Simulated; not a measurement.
# CH8BFSi2: single points with varied inputs, part 2 of 2

Gaussian basis; the settings change from run to run. The steps go on from the part before.

## Step 7: B3LYP/def2-TZVP

Set apart from the defaults: charge -1, multiplicity 2, atoms shaken by 0.15 Å, D3(BJ) with three-body dispersion, the search for lower states set to light.

in.yaml

```yaml
crystal:
  periodic: [false, false, false]
  atoms:
    - {symbol: B, position_ang: [-0.679521, 2.535745, 0.851099]}
    - {symbol: Si, position_ang: [-1.240488, 0.820144, 0.349767]}
    - {symbol: Si, position_ang: [0.513854, -0.092111, -0.516528]}
    - {symbol: C, position_ang: [0.558466, -2.138415, -0.841460]}
    - {symbol: F, position_ang: [1.981801, -0.117929, 0.714834]}
    - {symbol: H, position_ang: [-0.851232, 3.364284, 0.199223]}
    - {symbol: H, position_ang: [-0.640971, 2.870987, 2.117937]}
    - {symbol: H, position_ang: [-1.819500, -0.380733, 1.456321]}
    - {symbol: H, position_ang: [-2.058037, 0.597257, -1.022432]}
    - {symbol: H, position_ang: [1.401153, 0.303578, -1.366067]}
    - {symbol: H, position_ang: [1.490654, -2.361943, -1.026614]}
    - {symbol: H, position_ang: [0.217506, -2.296678, -1.584893]}
    - {symbol: H, position_ang: [0.490826, -2.813344, 0.143269]}
basis:
  gaussian: {orbitals: def2-TZVP}
total_charge: -1
magnetization: {spin_polarized: true, initial_magnetization: 1}
hamiltonian: {xc: {name: B3LYP}, dispersion: d3bjatm}
scf: {lower_state_search: light}
output: {forces: true}
```

Command:

```
dft run in.yaml --threads 4 --pin off --events-out ev --progress --plain --max-ram 10444MiB
```

Output (excerpt; [...] marks lines left out):

```text
Functional definition: B3LYP
  name "B3LYP"
  cite "Stephens, Devlin, Chabalowski & Frisch, J. Phys. Chem. 98, 11623 (1994) doi:10.1021/j100096a001"
  cite "Becke, Phys. Rev. A 38, 3098 (1988) doi:10.1103/PhysRevA.38.3098"
  cite "Lee, Yang & Parr, Phys. Rev. B 37, 785 (1988) doi:10.1103/PhysRevB.37.785"
  cite "Vosko, Wilk & Nusair, Can. J. Phys. 58, 1200 (1980) doi:10.1139/p80-159"
[...]
1379 factors; their error is unknown
[...]
mean field -20316.11824401 eV, -746.6035747078 hartree, gradient 4.1e-5 eV, S^2 0.753674; 0 other end points of the search recorded, 0 dependent functions left out
[...]
reference -20316.11857977 eV, -746.6035870468 hartree; 29, 28 occupied and 186, 187 virtual orbitals, 1379 factors
Total energy: -20316.64332085 eV, -746.6228709259 hartree
Atom 0 at    -0.679521     2.535745     0.851099 Å, force     0.183828    -1.152219     4.743285 eV/Å
[...]
Atom 3 at     0.558466    -2.138415    -0.841460 Å, force     4.593779     5.149154    19.091821 eV/Å
Atom 4 at     1.981801    -0.117929     0.714834 Å, force    -2.366837     0.021773    -1.336922 eV/Å
Atom 5 at    -0.851232     3.364284     0.199223 Å, force    -0.465109     3.198546    -2.743268 eV/Å
Atom 6 at    -0.640971     2.870987     2.117937 Å, force     0.184898    -0.627017    -1.578080 eV/Å
Atom 7 at    -1.819500    -0.380733     1.456321 Å, force     0.664245     1.325922    -1.366877 eV/Å
Atom 8 at    -2.058037     0.597257    -1.022432 Å, force     0.137445     0.218693     0.911323 eV/Å
Atom 9 at     1.401153     0.303578    -1.366067 Å, force     2.739918     2.202996    -4.289683 eV/Å
Atom 10 at     1.490654    -2.361943    -1.026614 Å, force     5.714329    -0.409195    -0.867943 eV/Å
Atom 11 at     0.217506    -2.296678    -1.584893 Å, force    -9.432777    -4.469324   -16.149483 eV/Å
Atom 12 at     0.490826    -2.813344     0.143269 Å, force    -1.174790     1.435300    -2.260290 eV/Å
Dipole moment:     0.059850    -0.932287    -0.790856 e Å
```

Wall time 5 s (4 threads of AMD EPYC 7B13, shared host); peak memory 0.75 GiB.

Largest force 20.301 eV/Å, ⟨S²⟩ 0.754.

## Step 8: PBEsol/def2-TZVP

This run has atoms shaken by 0.08 Å, D4 dispersion, high accuracy.

in.yaml

```yaml
crystal:
  periodic: [false, false, false]
  atoms:
    - {symbol: B, position_ang: [-0.753099, 2.496263, 0.959685]}
    - {symbol: Si, position_ang: [-1.205946, 0.599426, 0.308786]}
    - {symbol: Si, position_ang: [0.895211, -0.217503, -0.380686]}
    - {symbol: C, position_ang: [0.737367, -2.177887, -0.834531]}
    - {symbol: F, position_ang: [1.789455, -0.141379, 0.860330]}
    - {symbol: H, position_ang: [-0.703885, 3.247787, 0.113793]}
    - {symbol: H, position_ang: [-0.499545, 2.769956, 2.251022]}
    - {symbol: H, position_ang: [-1.801088, -0.439533, 1.473983]}
    - {symbol: H, position_ang: [-2.110366, 0.633791, -0.931975]}
    - {symbol: H, position_ang: [1.240380, 0.528492, -1.620518]}
    - {symbol: H, position_ang: [1.759339, -2.469920, -1.080987]}
    - {symbol: H, position_ang: [-0.059066, -2.158733, -1.421336]}
    - {symbol: H, position_ang: [0.358441, -2.688835, 0.086316]}
basis:
  gaussian: {orbitals: def2-TZVP}
hamiltonian: {xc: {name: PBEsol}, dispersion: d4}
accuracy: high
```

The command is unchanged.

Output:

```text
Functional definition: PBEsol
  name "PBEsol"
  cite "Perdew et al., Phys. Rev. Lett. 100, 136406 (2008) doi:10.1103/PhysRevLett.100.136406"
  cite "Perdew, Burke & Ernzerhof, Phys. Rev. Lett. 77, 3865 (1996) doi:10.1103/PhysRevLett.77.3865"
  parent pbesol
  exchange = pbesol_x
  correlation = pbesol_c
3988 factors; integrals over basis functions are off by at most 1.5e-8 eV
mean field evaluation 1: about -20246.4394 eV, gradient 7.0e1 eV
mean field evaluation 2: about -20229.5809 eV, gradient 1.0e2 eV
mean field evaluation 4: about -20257.2410 eV, gradient 1.1e1 eV
mean field evaluation 8: about -20257.6134 eV, gradient 1.0e0 eV
mean field evaluation 16: about -20257.6169 eV, gradient 1.1e-4 eV
mean field -20257.61692130 eV, -744.4536907519 hartree, gradient 6.0e-8 eV, S^2 0.000000; 0 other end points of the search recorded, 0 dependent functions left out
reference -20257.61692639 eV, -744.4536909390 hartree; 28, 28 occupied and 187, 187 virtual orbitals, 3988 factors
Total energy: -20257.71602348 eV, -744.4573326899 hartree
```

It took 7.5 s on 4 threads of AMD EPYC 7B13, shared host; peak memory 1.2 GiB.

## Step 9: SPW92/cc-pVDZ

Set apart from the defaults: relativity set to scalar.

in.yaml

```yaml
crystal:
  periodic: [false, false, false]
  atoms:
    - {symbol: B, position_ang: [-0.774579, 2.437581, 1.013954]}
    - {symbol: Si, position_ang: [-1.215349, 0.610579, 0.363190]}
    - {symbol: Si, position_ang: [0.851187, -0.275875, -0.355623]}
    - {symbol: C, position_ang: [0.751697, -2.091613, -0.744584]}
    - {symbol: F, position_ang: [1.937287, -0.060497, 0.814782]}
    - {symbol: H, position_ang: [-0.687708, 3.350325, 0.246644]}
    - {symbol: H, position_ang: [-0.500572, 2.637988, 2.159256]}
    - {symbol: H, position_ang: [-1.779368, -0.310961, 1.389640]}
    - {symbol: H, position_ang: [-2.094665, 0.581959, -0.841775]}
    - {symbol: H, position_ang: [1.343877, 0.480794, -1.539475]}
    - {symbol: H, position_ang: [1.729604, -2.471791, -1.051168]}
    - {symbol: H, position_ang: [0.046083, -2.261078, -1.562425]}
    - {symbol: H, position_ang: [0.412705, -2.662010, 0.122483]}
basis:
  gaussian: {orbitals: cc-pVDZ}
hamiltonian: {xc: {name: SPW92}, pseudopotentials: {relativity: scalar}}
```

Same command.

Output:

```text
Functional definition: SPW92
  name "SPW92"
  cite "Dirac, Proc. Camb. Phil. Soc. 26, 376 (1930) doi:10.1017/S0305004100016108"
  cite "Slater, Phys. Rev. 81, 385 (1951) doi:10.1103/PhysRev.81.385"
  cite "Perdew & Wang, Phys. Rev. B 45, 13244 (1992) doi:10.1103/PhysRevB.45.13244"
  exchange = slater_x
  correlation = pw_c
1410 factors; their error is unknown
mean field evaluation 1: about -20238.9958 eV, gradient 6.1e1 eV
mean field evaluation 2: about -20227.8553 eV, gradient 8.8e1 eV
mean field evaluation 4: about -20248.0100 eV, gradient 7.2e0 eV
mean field evaluation 8: about -20248.1381 eV, gradient 1.6e-1 eV
mean field evaluation 16: about -20248.0975 eV, gradient 1.0e-4 eV
mean field -20248.09748437 eV, -744.1038578973 hartree, gradient 3.4e-5 eV, S^2 0.000000; 0 other end points of the search recorded, 0 dependent functions left out
reference -20248.09752579 eV, -744.1038594195 hartree; 28, 28 occupied and 90, 90 virtual orbitals, 1410 factors
Total energy: -20248.09752579 eV, -744.1038594195 hartree
Relativity: scalar
```

Wall time 0.6 s (4 threads of AMD EPYC 7B13, shared host).

## Step 10: PBE/cc-pVDZ

Set apart from the defaults: density fitting with def2-universal-jkfit, high accuracy.

in.yaml: that of step 9 with these lines changed.

```diff
@@ -17,3 +17,4 @@
 basis:
-  gaussian: {orbitals: cc-pVDZ}
-hamiltonian: {xc: {name: SPW92}, pseudopotentials: {relativity: scalar}}
+  gaussian: {orbitals: cc-pVDZ, fitting: {mean_field: def2-universal-jkfit}}
+hamiltonian: {xc: {name: PBE}}
+accuracy: high
```

Same command.

Output:

```text
Functional definition: PBE
  name "PBE"
  cite "Perdew, Burke & Ernzerhof, Phys. Rev. Lett. 77, 3865 (1996) doi:10.1103/PhysRevLett.77.3865"
  parent pbe
  parameter kappa = 0.804
  parameter beta = 0.06672455060314922
  exchange = pbe_x(kappa = kappa, mu = beta*pi^2/3)
  correlation = pbe_c(beta = beta)
627 factors; integrals over basis functions are off by at most 3.2e-1 eV
mean field evaluation 1: about -20293.9401 eV, gradient 5.9e1 eV
mean field evaluation 2: about -20283.9769 eV, gradient 8.5e1 eV
mean field evaluation 4: about -20302.3002 eV, gradient 6.7e0 eV
mean field evaluation 8: about -20302.4002 eV, gradient 1.5e-1 eV
mean field evaluation 16: about -20302.4003 eV, gradient 4.3e-6 eV
mean field -20302.40030304 eV, -746.0994496754 hartree, gradient 5.3e-8 eV, S^2 0.000000; 0 other end points of the search recorded, 0 dependent functions left out
reference -20302.40030728 eV, -746.0994498313 hartree; 28, 28 occupied and 90, 90 virtual orbitals, 627 factors
Total energy: -20302.40030728 eV, -746.0994498313 hartree
```

Wall time 1.7 s (4 threads of AMD EPYC 7B13, shared host).

## Step 11: All runs side by side

| level | charge | multiplicity | geometry | functions | energy (eV) | time |
| --- | --- | --- | --- | --- | --- | --- |
| BLYP/def2-mTZVPP | 0 | 3 | scaled | 156 | -20306.403 | 4.8 s |
| PBE/6-31G | 0 | 1 | shaken | 69 | -20288.348 | 0.9 s |
| MP2/STO-3G | 0 | 1 | shaken | 41 | -20023.924 | 0.2 s |
| r2SCAN/6-31G | 0 | 1 | relaxed | 69 | -20309.011 | 1.2 s |
| B97/ANO-RCC-VTZP | 0 | 3 | shaken | 270 | -20338.572 | 23 s |
| B3LYP/def2-TZVP | -1 | 2 | shaken | 215 | -20316.643 | 5 s |
| PBEsol/def2-TZVP | 0 | 1 | shaken | 215 | -20257.716 | 7.5 s |
| SPW92/cc-pVDZ | 0 | 1 | relaxed | 118 | -20248.098 | 0.6 s |
| PBE/cc-pVDZ | 0 | 1 | relaxed | 118 | -20302.400 | 1.7 s |

## Step 12: Results

The summary covers parts 1 to 2.

```
                                         quantity                   value
                                             runs                       9
                                         quickest       MP2/STO-3G, 0.2 s
                                          slowest  B97/ANO-RCC-VTZP, 23 s
spread of total energies, same state and geometry                 60.9 eV
```

In words: B97/ANO-RCC-VTZP took 115 times as long as MP2/STO-3G. The jobs differ in tasks and options as well as level. The totals spread over 61 eV; they can't be compared across methods or bases. Some of these runs are scalar-relativistic and others not, which shifts the totals of all-electron atoms past neon by eV; core potentials, where a basis has them, take the core out of the total altogether.
